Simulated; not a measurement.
# C₉H₅FeNO₄: single points with varied inputs, part 2 of 2

Gaussian basis; the settings change from run to run.

**6. RPA/def2-TZVP**

Options: unrestricted orbitals, a point charge of -1.00 e beside it, relativity set to scalar, correlated electrons set to all, high accuracy.

The input, in.yaml:

```yaml
crystal:
  periodic: [false, false, false]
  atoms:
    - {symbol: O, position_ang: [2.652722, -0.040691, -2.179175]}
    - {symbol: C, position_ang: [1.606211, 0.327937, -1.919811]}
    - {symbol: Fe, position_ang: [-0.043577, 0.909236, -1.511020]}
    - {symbol: C, position_ang: [-0.670917, 0.136957, -2.965538]}
    - {symbol: O, position_ang: [-1.063926, -0.294492, -3.953169]}
    - {symbol: C, position_ang: [0.541078, 2.571509, -1.535561]}
    - {symbol: O, position_ang: [0.902749, 3.655828, -1.632857]}
    - {symbol: C, position_ang: [-1.693831, 1.500588, -1.118896]}
    - {symbol: O, position_ang: [-2.740642, 1.875675, -0.870225]}
    - {symbol: N, position_ang: [0.007191, -0.148244, 0.246280]}
    - {symbol: C, position_ang: [-0.433762, -1.408250, 0.302946]}
    - {symbol: C, position_ang: [-0.417128, -2.154814, 1.466549]}
    - {symbol: C, position_ang: [0.075645, -1.579621, 2.625154]}
    - {symbol: C, position_ang: [0.533515, -0.274470, 2.570601]}
    - {symbol: C, position_ang: [0.482017, 0.403490, 1.366723]}
    - {symbol: H, position_ang: [-0.810102, -1.819197, -0.624734]}
    - {symbol: H, position_ang: [-0.787698, -3.171751, 1.452906]}
    - {symbol: H, position_ang: [0.102337, -2.138088, 3.553312]}
    - {symbol: H, position_ang: [0.928904, 0.223629, 3.446520]}
    - {symbol: H, position_ang: [0.829214, 1.424781, 1.280003]}
basis:
  gaussian: {orbitals: def2-TZVP, point_charges: [{charge: -1.00, position_ang: [7.561, 0.653, -0.832]}]}
magnetization: {spin_polarized: true, initial_magnetization: 0}
hamiltonian: {xc: {name: HF}, pseudopotentials: {relativity: scalar}}
correlation: {method: rpa, electrons: all}
accuracy: high
```

On the command line:

```sh
$ dft run in.yaml --threads 11 --pin off --events-out ev --progress --plain --max-ram 110592MiB --backend cuda --devices 0, --max-vram 75GiB
```

The log of the run (excerpt; [...] marks lines left out):

```text
Functional definition: HF
  name "HF"
  cite "Fock, Z. Phys. 61, 126 (1930) doi:10.1007/BF01340294"
  parent pbe
[...]
9169 factors; integrals over basis functions are off by at most 5.4e-7 eV
[...]
mean field -53549.00405672 eV, -1967.8896022660 hartree, gradient 6.0e-8 eV, S^2 1.758560; 20 other end points of the search recorded, 0 dependent functions left out
reference -53549.00405672 eV, -1967.8896022660 hartree; 62, 62 occupied and 447, 447 virtual orbitals, 9169 factors
Total energy: -53651.77297025 eV, -1971.6662901787 hartree
Relativity: scalar
```

Run time: 52 s. Hardware: 1 × H100 with 11 threads of AMD EPYC 7R13, shared host; peak host memory 8.1 GiB.

⟨S²⟩ 1.759. The spin excess of 1.76 shows a contaminated determinant.

**7. LC-wPBE/cc-pVDZ**

Options: multiplicity 3, restricted open-shell orbitals, atoms shaken by 0.15 Å, the search for lower states set to light.

The input, in.yaml:

```yaml
crystal:
  periodic: [false, false, false]
  atoms:
    - {symbol: O, position_ang: [2.641846, -0.064681, -2.222468]}
    - {symbol: C, position_ang: [1.648748, 0.064016, -1.687436]}
    - {symbol: Fe, position_ang: [-0.028099, 1.219463, -1.665148]}
    - {symbol: C, position_ang: [-0.805348, 0.300125, -3.071695]}
    - {symbol: O, position_ang: [-1.341339, -0.213457, -4.018380]}
    - {symbol: C, position_ang: [0.442830, 2.660380, -1.645180]}
    - {symbol: O, position_ang: [0.993114, 3.736472, -1.743239]}
    - {symbol: C, position_ang: [-1.700405, 1.482599, -1.078663]}
    - {symbol: O, position_ang: [-2.589671, 2.023234, -1.014920]}
    - {symbol: N, position_ang: [0.205510, -0.276822, 0.372876]}
    - {symbol: C, position_ang: [-0.395232, -1.282990, 0.354446]}
    - {symbol: C, position_ang: [-0.470950, -2.093682, 1.538957]}
    - {symbol: C, position_ang: [-0.041429, -1.429312, 2.563870]}
    - {symbol: C, position_ang: [0.455363, -0.290653, 2.628125]}
    - {symbol: C, position_ang: [0.626705, 0.166428, 1.443729]}
    - {symbol: H, position_ang: [-0.872289, -1.735889, -0.826052]}
    - {symbol: H, position_ang: [-0.629035, -3.252275, 1.498728]}
    - {symbol: H, position_ang: [0.263969, -2.126932, 3.721175]}
    - {symbol: H, position_ang: [0.978497, 0.001987, 3.583386]}
    - {symbol: H, position_ang: [0.997654, 1.688597, 1.268067]}
basis:
  gaussian: {orbitals: cc-pVDZ}
magnetization: {spin_polarized: false, initial_magnetization: 2}
hamiltonian: {xc: {name: LC-wPBE}}
scf: {lower_state_search: light}
```

On the command line:

```sh
$ dft run in.yaml --threads 11 --pin off --events-out ev --progress --plain --max-ram 110592MiB --backend cpu
```

The log of the run (excerpt; [...] marks lines left out):

```text
Functional definition: LC-wPBE
  name "LC-wPBE"
  cite "Vydrov & Scuseria, J. Chem. Phys. 125, 234109 (2006) doi:10.1063/1.2409292"
  cite "Heyd & Scuseria, J. Chem. Phys. 120, 7274 (2004) doi:10.1063/1.1668634"
  cite "Ernzerhof & Perdew, J. Chem. Phys. 109, 3313 (1998) doi:10.1063/1.476928"
  cite "Perdew, Burke & Ernzerhof, Phys. Rev. Lett. 77, 3865 (1996) doi:10.1103/PhysRevLett.77.3865"
  parent pbe
[...]
3147 factors; their error is unknown
821 factors; integrals over basis functions are off by at most 2.8e-5 eV
[...]
mean field -53452.91876537 eV, -1964.3585329376 hartree, gradient 1.9e-5 eV, S^2 2.000000; 6 other end points of the search recorded, 0 dependent functions left out
reference -53452.91876538 eV, -1964.3585329381 hartree; 63, 61 occupied and 201, 203 virtual orbitals, 3147 factors
Total energy: -53452.91876538 eV, -1964.3585329381 hartree
```

Wall time 28 s (11 threads of AMD EPYC 7R13, shared host); peak memory 2.6 GiB.

**8. revPBE/def2-TZVPP**

This run has D3(BJ) dispersion.

The input, in.yaml:

```yaml
crystal:
  periodic: [false, false, false]
  atoms:
    - {symbol: O, position_ang: [2.652722, -0.040691, -2.179175]}
    - {symbol: C, position_ang: [1.606211, 0.327937, -1.919811]}
    - {symbol: Fe, position_ang: [-0.043577, 0.909236, -1.511020]}
    - {symbol: C, position_ang: [-0.670917, 0.136957, -2.965538]}
    - {symbol: O, position_ang: [-1.063926, -0.294492, -3.953169]}
    - {symbol: C, position_ang: [0.541078, 2.571509, -1.535561]}
    - {symbol: O, position_ang: [0.902749, 3.655828, -1.632857]}
    - {symbol: C, position_ang: [-1.693831, 1.500588, -1.118896]}
    - {symbol: O, position_ang: [-2.740642, 1.875675, -0.870225]}
    - {symbol: N, position_ang: [0.007191, -0.148244, 0.246280]}
    - {symbol: C, position_ang: [-0.433762, -1.408250, 0.302946]}
    - {symbol: C, position_ang: [-0.417128, -2.154814, 1.466549]}
    - {symbol: C, position_ang: [0.075645, -1.579621, 2.625154]}
    - {symbol: C, position_ang: [0.533515, -0.274470, 2.570601]}
    - {symbol: C, position_ang: [0.482017, 0.403490, 1.366723]}
    - {symbol: H, position_ang: [-0.810102, -1.819197, -0.624734]}
    - {symbol: H, position_ang: [-0.787698, -3.171751, 1.452906]}
    - {symbol: H, position_ang: [0.102337, -2.138088, 3.553312]}
    - {symbol: H, position_ang: [0.928904, 0.223629, 3.446520]}
    - {symbol: H, position_ang: [0.829214, 1.424781, 1.280003]}
basis:
  gaussian: {orbitals: def2-TZVPP}
hamiltonian: {xc: {name: revPBE}, dispersion: d3bj}
```

On the command line:

```sh
$ dft run in.yaml --threads 11 --pin off --events-out ev --progress --plain --max-ram 110592MiB --backend cuda --devices 0, --max-vram 75GiB
```

The log of the run:

```text
Functional definition: revPBE
  name "revPBE"
  cite "Zhang & Yang, Phys. Rev. Lett. 80, 890 (1998) doi:10.1103/PhysRevLett.80.890"
  cite "Perdew, Burke & Ernzerhof, Phys. Rev. Lett. 77, 3865 (1996) doi:10.1103/PhysRevLett.77.3865"
  parameter kappa = 1.245
  parameter beta = 0.06672455060314922
  exchange = pbe_x(kappa = kappa, mu = beta*pi^2/3)
  correlation = pbe_c(beta = beta)
3145 factors; their error is unknown
mean field evaluation 1: about -53449.4335 eV, gradient 1.5e2 eV
mean field evaluation 2: about -53065.1328 eV, gradient 4.0e2 eV
mean field evaluation 4: about -53360.5773 eV, gradient 3.2e2 eV
mean field evaluation 8: about -53482.7826 eV, gradient 7.2e-1 eV
mean field -53482.78332051 eV, -1965.4560350960 hartree, gradient 2.2e-5 eV, S^2 0.000000; 0 other end points of the search recorded, 0 dependent functions left out
reference -53482.78339109 eV, -1965.4560376900 hartree; 62, 62 occupied and 506, 506 virtual orbitals, 3145 factors
Total energy: -53484.57631833 eV, -1965.5219265508 hartree
```

Wall time 2.6 s (1 × H100 with 11 threads of AMD EPYC 7R13, shared host).

**9. B3LYP/cc-pVDZ**

This run has atoms shaken by 0.15 Å, a grid of angular degree 11.

The input, in.yaml:

```yaml
crystal:
  periodic: [false, false, false]
  atoms:
    - {symbol: O, position_ang: [2.455220, 0.252957, -2.018027]}
    - {symbol: C, position_ang: [1.753779, 0.514993, -1.848056]}
    - {symbol: Fe, position_ang: [-0.108218, 1.054289, -1.159154]}
    - {symbol: C, position_ang: [-0.653506, 0.202880, -2.870915]}
    - {symbol: O, position_ang: [-1.117564, -0.223239, -3.932006]}
    - {symbol: C, position_ang: [0.486546, 2.439025, -1.358691]}
    - {symbol: O, position_ang: [0.849334, 3.518131, -1.704624]}
    - {symbol: C, position_ang: [-1.732441, 1.506689, -0.940123]}
    - {symbol: O, position_ang: [-2.758823, 1.610256, -0.851314]}
    - {symbol: N, position_ang: [0.266711, -0.138946, 0.154223]}
    - {symbol: C, position_ang: [-0.440684, -1.364167, 0.233534]}
    - {symbol: C, position_ang: [-0.354942, -2.291172, 1.540888]}
    - {symbol: C, position_ang: [-0.085131, -1.319160, 2.929196]}
    - {symbol: C, position_ang: [0.379564, -0.458262, 2.421944]}
    - {symbol: C, position_ang: [0.676747, 0.520530, 1.341249]}
    - {symbol: H, position_ang: [-0.872133, -1.808171, -0.661079]}
    - {symbol: H, position_ang: [-0.646335, -3.044764, 1.397268]}
    - {symbol: H, position_ang: [-0.061971, -2.085064, 3.635454]}
    - {symbol: H, position_ang: [1.132323, -0.033845, 3.406345]}
    - {symbol: H, position_ang: [0.929144, 1.460918, 1.345522]}
basis:
  gaussian: {orbitals: cc-pVDZ, final_grid: {core_spheres: 5, valence_spheres: 4, degree: 11}}
hamiltonian: {xc: {name: B3LYP}}
```

On the command line:

```sh
$ dft run in.yaml --threads 11 --pin off --events-out ev --progress --plain --max-ram 110592MiB --backend cpu
```

The log of the run:

```text
Functional definition: B3LYP
  name "B3LYP"
  cite "Stephens, Devlin, Chabalowski & Frisch, J. Phys. Chem. 98, 11623 (1994) doi:10.1021/j100096a001"
  cite "Becke, Phys. Rev. A 38, 3098 (1988) doi:10.1103/PhysRevA.38.3098"
  cite "Lee, Yang & Parr, Phys. Rev. B 37, 785 (1988) doi:10.1103/PhysRevB.37.785"
  cite "Vosko, Wilk & Nusair, Can. J. Phys. 58, 1200 (1980) doi:10.1139/p80-159"
  parameter a0 = 0.2
  parameter ax = 0.72
  parameter ac = 0.81
  exchange = (1 - a0 - ax)*slater_x + ax*b88_x + a0*exact_x
  correlation = (1 - ac)*vwn_rpa_c + ac*lyp_c
3232 factors; their error is unknown
mean field evaluation 1: about -53414.0213 eV, gradient 1.5e2 eV
mean field evaluation 2: about -52996.3775 eV, gradient 3.9e2 eV
mean field evaluation 4: about -53386.8598 eV, gradient 2.0e2 eV
mean field evaluation 8: about -53446.1466 eV, gradient 9.2e-1 eV
mean field -53446.14876403 eV, -1964.1097399775 hartree, gradient 6.1e-5 eV, S^2 0.000000; 0 other end points of the search recorded, 0 dependent functions left out
reference -53446.14907898 eV, -1964.1097515515 hartree; 62, 62 occupied and 202, 202 virtual orbitals, 3232 factors
Total energy: -53446.14907898 eV, -1964.1097515515 hartree
```

Wall time 6 s (11 threads of AMD EPYC 7R13, shared host).

**10. The runs in one table**

```csv
level,charge,multiplicity,geometry,functions,energy (eV),time
B97/6-31G,0,1,"relaxed, point charge",165,-53461.225,20 s
B3LYP/def2-TZVPD,0,1,relaxed,623,-53489.920,3.7 s
RPBE/def2-mTZVP,0,1,relaxed,334,-53488.579,2 s
PBE0-DH/def2-TZVPP,0,1,shaken,568,-53459.077,3.6 s
RPA/def2-TZVP,0,1,"relaxed, point charge",509,-53651.773,52 s
LC-wPBE/cc-pVDZ,0,3,shaken,264,-53452.919,28 s
revPBE/def2-TZVPP,0,1,relaxed,568,-53484.576,2.6 s
B3LYP/cc-pVDZ,0,1,shaken,264,-53446.149,6 s
```

**11. Outcome**

The summary covers parts 1 to 2.

| quantity | value |
| --- | --- |
| runs | 8 |
| quickest | RPBE/def2-mTZVP, 2 s |
| slowest | RPA/def2-TZVP, 52 s |
| spread of total energies, same state and geometry | 5.3 eV |
| dipole, same state and geometry | 7.13 to 7.35 D |

RPA/def2-TZVP took 26 times as long as RPBE/def2-mTZVP. The jobs differ in tasks and options as well as level. The totals spread over 5 eV; they can't be compared across methods or bases. At the PBE0-D4/def2-TZVP geometry and in the same state, runs without warnings or point charges leave forces up to 2.95 eV/Å (RPBE/def2-mTZVP).
